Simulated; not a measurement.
# Sn: a jump into a vacancy on the Sn sites, part 2 of 3

Aim: for Sn, relax the cell and estimate the barrier for vacancy migration on the Sn sites.

DFT PBE, scalar-relativistic, plane waves, PAW. Earlier steps stand in the parts before.

## Step 5: Relaxing around the vacancy

Contents of input.yaml:

```yaml
crystal:
  lattice:
    - [5.2216235712, -5.2216235712, 6.9279702991]
    - [-5.2216235712, -5.2216235712, -6.9279702991]
    - [5.2216235712, 5.2216235712, -6.9279702991]
  atoms:
    - { symbol: Sn, position: [0.0, 0.6666666667, 0.3333333333] }
    - { symbol: Sn, position: [0.0, 0.6666666667, 0.6666666667] }
    - { symbol: Sn, position: [0.3333333333, 0.6666666667, 0.0] }
    - { symbol: Sn, position: [0.3333333333, 0.6666666667, 0.3333333333] }
    - { symbol: Sn, position: [0.3333333333, 0.6666666667, 0.6666666667] }
    - { symbol: Sn, position: [0.6666666667, 0.6666666667, 0.0] }
    - { symbol: Sn, position: [0.6666666667, 0.6666666667, 0.3333333333] }
    - { symbol: Sn, position: [0.6666666667, 0.6666666667, 0.6666666667] }
    - { symbol: Sn, position: [0.0, 0.3333333333, 0.0] }
    - { symbol: Sn, position: [0.0, 0.3333333333, 0.3333333333] }
    - { symbol: Sn, position: [0.0, 0.3333333333, 0.6666666667] }
    - { symbol: Sn, position: [0.3333333333, 0.3333333333, 0.0] }
    - { symbol: Sn, position: [0.3333333333, 0.3333333333, 0.3333333333] }
    - { symbol: Sn, position: [0.3333333333, 0.3333333333, 0.6666666667] }
    - { symbol: Sn, position: [0.6666666667, 0.3333333333, 0.0] }
    - { symbol: Sn, position: [0.6666666667, 0.3333333333, 0.3333333333] }
    - { symbol: Sn, position: [0.6666666667, 0.3333333333, 0.6666666667] }
    - { symbol: Sn, position: [0.0, 0.0, 0.0] }
    - { symbol: Sn, position: [0.0, 0.0, 0.3333333333] }
    - { symbol: Sn, position: [0.0, 0.0, 0.6666666667] }
    - { symbol: Sn, position: [0.3333333333, 0.0, 0.0] }
    - { symbol: Sn, position: [0.3333333333, 0.0, 0.3333333333] }
    - { symbol: Sn, position: [0.3333333333, 0.0, 0.6666666667] }
    - { symbol: Sn, position: [0.6666666667, 0.0, 0.0] }
    - { symbol: Sn, position: [0.6666666667, 0.0, 0.3333333333] }
    - { symbol: Sn, position: [0.6666666667, 0.0, 0.6666666667] }
basis:
  ecutwfc: 420
kpoints:
  mp_grid: { grid: [4, 4, 4] }
hamiltonian:
  xc: pbe
scf:
  occupations: { method: gaussian, width: 0.1 }
output:
  forces: true
  stress: true
  eigenvalues: true
relax:
  adjacent_minimum: "off"
  f_tol: 0.02
  max_steps: 50
```

Command:

```
> dft run input.yaml --threads 4 --pin off --max-ram 2560MiB --backend cpu --events-out ev --progress --plain --runs-dir out
```

The log of the run:

```text
Warning: output.stress: scf.convergence.dr2_threshold = 1e-7 eV (the SCF's general default) is looser than the 2.6e-9 eV advised for a printed stress (1e-10 eV for each atom of the cell: 26). What an SCF threshold leaves in a stress goes as its square root, and in the free energy as the threshold itself, and one threshold admits the most on a small cell: of the crystals measured, under no hybrid functional and no lock of the moments, on runs that ended without the residual-converged pass, on stresses that held no estimate of that error, the worst erred by over 100 MPa in a component at 1e-7 eV an atom and by under 5 at 1e-10. Every solve of this run answers to scf.convergence.dr2_threshold, and the tensor of one is reported: a single SCF on the reported geometry and on this run's grids (its basis.xc_grid and basis.ecutrho_ratio typed), with scf.convergence.dr2_threshold at 2.6e-9 eV or tighter, prints it and tightens no other solve. Else set scf.convergence.dr2_threshold to 2.6e-9 eV or tighter. The threshold is an SCF's pass mark: one that does not reach it within its budget of iterations ends unconverged, or closes short of it on a stop that the run arms, and scf.convergence.dr2_threshold's page says what that costs each kind of run
Engine: dft, x86_64-unknown-linux-gnu
Pseudopotentials: kind: paw
Pseudopotential: Sn, paw, valence charge 14, recommended cutoff 420 eV (normal), Sn.paw
Functional definition: PBE
  parameter kappa = 0.804
  parameter beta = 0.06672455060314922
  exchange = pbe_x(kappa = kappa, mu = beta*pi^2/3)
  correlation = pbe_c(beta = beta)
Crystal: 26 atoms, lattice volume = 755.574 Å³
Basis set: ecut = 420 eV, 14679 PW (Γ), exchange–correlation on 144×144×144 points (8 copies of the dense FFT grid, shifted against one another)
Bands: 219, of which v1, the nominal top of the filled ones, is band 182 counted from 1 (181 counted from 0)
Symmetry: 16 space group operations
Space group: I4/mmm (ITA 139), of the structure as read, at distance tolerance 9.1e-5 Å
k-points: 13 of 64
Non-local potential: Sn, projectors of the file, l = 0: 2, l = 1: 2, l = 2: 2, l = 3: 2
PAW form: soft (Blöchl's): semilocal exchange-correlation on the pseudo side does not see the compensation charge
PAW one-centre angular grid: Sn, 590 points (default); XC on 64 Gauss nodes
Initial density: superposition of atomic densities (neutral atoms: chi_scale 0, normalization atom), corrected by the library's trained network
Initial wavefunctions: pseudopotential atomic-orbital guess
Functional: x = pbe(κ = 0.804, μ = 0.2195149727645171), c = pbe(β = 0.06672455060314922)
SCF iter   1: F=—  HF=-156627.502703 eV  |F-HF|=—  |Δ(HF+E_count)|=         —  Δρ=9.90e-4  dr2=1.72e-2  ethr=1.77e-3  ⟨swp⟩=6.5  Hψ=10984  notcnv=0  defer=23
preconditioner: auto → LDOS  [metal: Δε(μ)=0.011 eV  Ē_g=18.835 eV  σ=0.100 eV  W_gap=0.06  n_scr=172 (ndim 8)  ℏωp=25.8 eV  f_vac=0.014  D(μ)=18.23/eV (n_scr^D=112)  β→1.0]
SCF iter   2: F=—  HF=-156627.482430 eV  |F-HF|=—  |Δ(HF+E_count)|=   2.03e-2  Δρ=8.11e-4  dr2=3.81e-3  ethr=4.72e-6  ⟨swp⟩=2.3  Hψ=5654  notcnv=0  defer=30
SCF iter   3: F=—  HF=-156627.480675 eV  |F-HF|=—  |Δ(HF+E_count)|=   1.75e-3  Δρ=2.04e-4  dr2=5.10e-4  ethr=1.05e-6  ⟨swp⟩=2.0  Hψ=4884  notcnv=0  defer=30
SCF iter   4: F=—  HF=-156627.480567 eV  |F-HF|=—  |Δ(HF+E_count)|=   1.08e-4  Δρ=8.54e-5  dr2=6.27e-5  ethr=1.40e-7  ⟨swp⟩=2.1  Hψ=4811  notcnv=0  defer=30
iter 5 did not close the SCF: its close was put off for the readings that it lacked (scf_convergence_deferred on its scf_iter line)
SCF iter   5: F=-156627.480537 eV  HF=-156627.480544 eV  |F-HF|=6.77e-6  |Δ(HF+E_count)|=   2.37e-5  Δρ=2.70e-5  dr2=8.68e-6  ethr=1.72e-8  ⟨swp⟩=2.0  Hψ=4883  notcnv=0  defer=30
SCF iter   6: F=-156627.480542 eV  HF=-156627.480542 eV  |F-HF|=5.82e-10  |Δ(HF+E_count)|=   1.93e-6  Δρ=3.69e-6  dr2=1.02e-7  ethr=2.38e-9  ⟨swp⟩=10.4  Hψ=14558  notcnv=0
SCF 1 converged in 6 iterations: F = -156627.480542 eV  dr2 = 1.02e-7
relax step   1: F+E_penalty+E_count = -156627.48054157 eV  Δ(F+E_penalty+E_count) = +0.000e0 eV  max|allowed force component| = 4.673e-2 eV/Å  Δτ_max = 0.0000 Å  (6 SCF iters, dr2 threshold 1.00e-5 eV, accepted)
Initial density: handed on by an earlier stage of this run
Initial wavefunctions: those handed on with the density
iter 1 solved again at ethr=3.97e-7 eV; its pass at ethr=3.10e-3 eV (dr2=1.45e-3 eV) is discarded
SCF iter   1: F=—  HF=-156627.485538 eV  |F-HF|=—  |Δ(HF+E_count)|=         —  Δρ=2.44e-4  dr2=1.41e-3  ethr=3.97e-7  ⟨swp⟩=3.0  Hψ=9595  notcnv=0  defer=71
preconditioner: auto → LDOS  [metal: Δε(μ)=0.005 eV  Ē_g=18.826 eV  σ=0.100 eV  W_gap=0.03  n_scr=172 (ndim 8)  ℏωp=25.8 eV  f_vac=0.014  D(μ)=18.16/eV (n_scr^D=112)  β→1.0]
SCF iter   2: F=—  HF=-156627.485379 eV  |F-HF|=—  |Δ(HF+E_count)|=   1.60e-4  Δρ=7.71e-5  dr2=7.23e-5  ethr=3.86e-7  ⟨swp⟩=2.0  Hψ=2990  notcnv=0  defer=71
SCF iter   3: F=—  HF=-156627.485388 eV  |F-HF|=—  |Δ(HF+E_count)|=   9.20e-6  Δρ=6.44e-5  dr2=5.38e-5  ethr=1.99e-8  ⟨swp⟩=2.1  Hψ=4905  notcnv=0  defer=71
SCF iter   4: F=—  HF=-156627.485371 eV  |F-HF|=—  |Δ(HF+E_count)|=   1.73e-5  Δρ=8.10e-6  dr2=5.13e-7  ethr=1.48e-8  ⟨swp⟩=2.0  Hψ=4883  notcnv=0  defer=71
SCF iter   5: F=-156627.485371 eV  HF=-156627.485371 eV  |F-HF|=1.12e-8  |Δ(HF+E_count)|=   9.64e-8  Δρ=1.55e-6  dr2=2.78e-8  ethr=2.75e-11  ⟨swp⟩=14.8  Hψ=16739  notcnv=0
SCF 2 converged in 5 iterations: F = -156627.485371 eV  dr2 = 2.78e-8
relax step   2: F+E_penalty+E_count = -156627.48537079 eV  Δ(F+E_penalty+E_count) = -4.829e-3 eV  max|allowed force component| = 1.246e-2 eV/Å  Δτ_max = 0.0110 Å  (5 SCF iters, accepted)
SCF converged after 5 iterations
Free energy (F): -156627.485371 eV
Harris-Foulkes:  -156627.485371 eV  (|F-HF|=1.12e-8)
Internal energy: -156627.394387 eV  (E = F + TS)
E sigma→0 (E₀):  -156627.439879 eV
Entropy (-TS):   -0.090984 eV (-3.499 meV/atom)
Fermi energy:    9.972750 eV
--- Per-component energies (eV) ---
  E_band       = -2434.680727
  E_kinetic    = 4821.252030
  E_local      = -23534.202833  (includes V_loc(G=0)·N_el)
  E_nonlocal   = -852.512975
  E_hartree    = 14393.813582
  E_xc         = -9950.965698
  E_vxc        = -2497.312615  (∫ρ·V_xc dr)
  E_paw        = -107496.067098  (= ΣΔE_a)
  E_vpaw       = -9159.529922  (= ΣTr[D̂ρ^β])
  E_aug_tail   = -0.000011  (compensation charges beyond the density's cutoff)
  E_ewald      = -34008.711384
  E_smearing   = -0.090984  (= −TS)
  E_closure    = 0.000000  (closes the sum)
  Σ components = -156627.485371   (vs F -156627.485371, Δ=0.00e0)
--- Forces (eV/Å), atoms counted from 1 ---
  atom   1  Sn    -0.00309840    -0.00309840    -0.00750637
  atom   2  Sn     0.00309840     0.00309840     0.00750637
  atom   3  Sn    -0.00309840     0.00309840     0.00750637
  atom   4  Sn    -0.00540022    -0.00000000    -0.00000000
  atom   5  Sn    -0.00000000     0.01044175     0.00064581
  atom   6  Sn     0.00309840    -0.00309840    -0.00750637
  atom   7  Sn    -0.00000000    -0.01044175    -0.00064581
  atom   8  Sn     0.00540022    -0.00000000    -0.00000000
  atom   9  Sn    -0.00309840    -0.00309840     0.00750637
  atom  10  Sn    -0.00148906    -0.00148906     0.00000000
  atom  11  Sn     0.00000000    -0.00000000     0.01245864
  atom  12  Sn    -0.01044175     0.00000000     0.00064581
  atom  13  Sn     0.00000000     0.01044175    -0.00064581
  atom  14  Sn     0.00148906    -0.00148906     0.00000000
  atom  15  Sn    -0.00000000    -0.00540022    -0.00000000
  atom  16  Sn     0.01044175    -0.00000000     0.00064581
  atom  17  Sn     0.00309840    -0.00309840     0.00750637
  atom  18  Sn     0.00309840     0.00309840    -0.00750637
  atom  19  Sn     0.00000000     0.00000000    -0.01245864
  atom  20  Sn     0.00148906     0.00148906     0.00000000
  atom  21  Sn    -0.00000000     0.00540022    -0.00000000
  atom  22  Sn    -0.00309840     0.00309840    -0.00750637
  atom  23  Sn    -0.01044175     0.00000000    -0.00064581
  atom  24  Sn     0.01044175    -0.00000000    -0.00064581
  atom  25  Sn    -0.00148906     0.00148906     0.00000000
  atom  26  Sn     0.00000000    -0.01044175     0.00064581
  max |Σ_I F_I| component: 1.34e-17 eV/Å
--- Stress (GPa, compression-positive) ---
       -0.460791       0.000000       0.000000
        0.000000      -0.460791      -0.000000
        0.000000      -0.000000      -0.825823
  P = ⅓ Tr σ = -0.5825 GPa (-5.825 kbar)
--- Band table (eV; the first three rows and the last of 13) ---
  k-point 0: bands = ["-11.6742", "-11.6725", "-11.6600", "-11.6600", "-11.6474", "-11.6451", "-11.6344", "-11.6332", "-11.6327", "-11.6327", "-11.6280", "-11.6280", "-11.6265", "-11.6257", "-11.6214", "-11.6214", "-11.6168", "-11.6153", "-11.6127", "-11.6127", "-11.6110", "-11.6110", "-11.6106", "-11.6103", "-11.6103", "-11.6099", "-11.6059", "-11.6053", "-11.6053", "-11.6029", "-11.6028", "-11.6020", "-11.6005", "-11.5995", "-11.5977", "-11.5977", "-11.5949", "-11.5935", "-11.5930", "-11.5784", "-11.5784", "-11.5774", "-11.5774", "-11.5758", "-11.5758", "-11.5717", "-11.5687", "-11.5684", "-11.5673", "-11.5642", "-11.5642", "-11.5538", "-11.5538", "-11.5514", "-11.5479", "-11.5453", "-11.5450", "-11.5450", "-11.5422", "-11.5397", "-11.5362", "-11.5362", "-11.5341", "-11.5314", "-11.5314", "-11.5298", "-11.5294", "-11.5253", "-11.5250", "-11.5232", "-11.5232", "-11.5225", "-11.5225", "-11.5221", "-11.5177", "-11.5157", "-11.5153", "-11.5153", "-11.5149", "-11.5130", "-11.5130", "-11.5129", "-11.5115", "-11.5115", "-11.5096", "-11.5095", "-11.5044", "-11.5041", "-11.4985", "-11.4985", "-11.4947", "-11.4942", "-11.4940", "-11.4940", "-11.4940", "-11.4936", "-11.4936", "-11.4926", "-11.4922", "-11.4920", "-11.4920", "-11.4918", "-11.4914", "-11.4910", "-11.4875", "-11.4875", "-11.4871", "-11.4871", "-11.4863", "-11.4859", "-11.4859", "-11.4843", "-11.4843", "-11.4841", "-11.4828", "-11.4809", "-11.4809", "-11.4802", "-11.4800", "-11.4798", "-11.4796", "-11.4767", "-11.4738", "-11.4734", "-11.4728", "-11.4722", "-11.4694", "-11.4694", "-11.4652", "-11.4652", "-0.8586", "1.2545", "1.2545", "1.2784", "1.2863", "1.3257", "1.3257", "1.3259", "1.5827", "1.8993", "1.9664", "1.9664", "2.1545", "2.3770", "2.9256", "4.3597", "4.4007", "4.4143", "4.4143", "4.4340", "4.4775", "4.4775", "4.4801", "4.4801", "4.5052", "4.5176", "7.3308", "7.8160", "7.8562", "7.8562", "7.8776", "7.8776", "7.9482", "7.9593", "7.9742", "7.9928", "7.9928", "8.0041", "8.0430", "8.0530", "8.1710", "8.2424", "8.2424", "8.4524", "8.4537", "8.4537", "8.5046", "8.5129", "8.5129", "8.5476", "8.5991", "8.6043", "8.6187", "8.6812", "8.6812", "9.3787", "9.3787", "9.6761", "9.8890", "10.3508", "10.6783", "10.6783", "10.9393", "11.4131", "12.3955", "12.3955", "12.5658", "12.5658", "12.9297", "12.9297", "12.9491", "12.9662", "13.0361", "13.2305", "13.2305", "13.2725", "13.2745", "13.3397", "13.5330", "13.5330", "13.7884", "13.7884", "13.8164", "13.8274", "13.8958", "14.1438", "14.4794", "14.4794", "14.7946"]
[... 3 lines left out ...]
--- Relaxed structure (2 steps of the walk, 2 accepted, 0 SCFs on fresh bases) ---
  F+E_penalty+E_count = -156627.48537079 eV   max|allowed force component| = 1.246e-2 eV/Å
  atoms:
    - { symbol: Sn, position: [0.0, 0.6676052505225732, 0.3336674656338875] }
    - { symbol: Sn, position: [5.421010862427522e-20, 0.6657280828107602, 0.6663325343661127] }
    - { symbol: Sn, position: [0.3327288817779809, 0.6657280828107602, -0.0009385838559065052] }
    - { symbol: Sn, position: [0.3323028940312149, 0.6666666666666669, 0.3323028940312149] }
    - { symbol: Sn, position: [0.33241772512178225, 0.6656341308511314, 0.6665497390626824] }
    - { symbol: Sn, position: [0.6672711182220191, 0.6676052505225731, 0.0009385838559065612] }
    - { symbol: Sn, position: [0.6675822748782178, 0.667699202482202, 0.33345026093731756] }
    - { symbol: Sn, position: [0.6676971059687853, 0.6666666666666669, 0.6676971059687853] }
    - { symbol: Sn, position: [0.0, 0.33299920103277925, -0.0009385838559064774] }
    - { symbol: Sn, position: [2.710505431213761e-20, 0.3331757636509492, 0.3334909030157173] }
    - { symbol: Sn, position: [0.0, 0.3325367433980266, 0.6658700767313599] }
    - { symbol: Sn, position: [0.3324177251217823, 0.3332164057293491, -0.0010325358155352383] }
    - { symbol: Sn, position: [0.33241772512178236, 0.33253465272576654, 0.33345026093731756] }
    - { symbol: Sn, position: [0.33301819396856525, 0.33317576365094914, 0.6665090969842826] }
    - { symbol: Sn, position: [0.6676971059687853, 0.33436377263545186, 2.7755575615628914e-17] }
    - { symbol: Sn, position: [0.6675822748782176, 0.333216405729349, 0.33413201394090014] }
    - { symbol: Sn, position: [0.6672711182220192, 0.33299920103277925, 0.6663325343661127] }
    - { symbol: Sn, position: [5.421010862427522e-20, 0.0003341323005540427, 0.0009385838559065479] }
    - { symbol: Sn, position: [0.0, 0.0007965899353067907, 0.33412992326864016] }
    - { symbol: Sn, position: [0.0, 0.00015756968238406222, 0.6665090969842826] }
    - { symbol: Sn, position: [0.3323028940312148, -0.0010304393021185465, -2.7755575615628914e-17] }
    - { symbol: Sn, position: [0.3327288817779809, 0.00033413230055405084, 0.3336674656338874] }
    - { symbol: Sn, position: [0.33241772512178225, 0.0001169276039842404, 0.6658679860590999] }
    - { symbol: Sn, position: [0.6675822748782176, 0.0001169276039842404, 0.001032535815535307] }
    - { symbol: Sn, position: [0.6669818060314348, 0.00015756968238403446, 0.3334909030157173] }
    - { symbol: Sn, position: [0.6675822748782178, 0.00079868060756668, 0.6665497390626824] }
```

Run time: 2.6 min. Hardware: 4 threads of Intel Xeon at 2.30GHz, shared host; peak memory 2.1 GiB.

Step by step:

| step | E - E(step 1) (eV/cell) | largest force component (eV/Å) |
| --- | --- | --- |
| 1 | 0.0000 | 0.0467 |
| 2 | -0.0048 | 0.0125 |

Step 1 is the start.

(Part 2 of 3 ends here.)
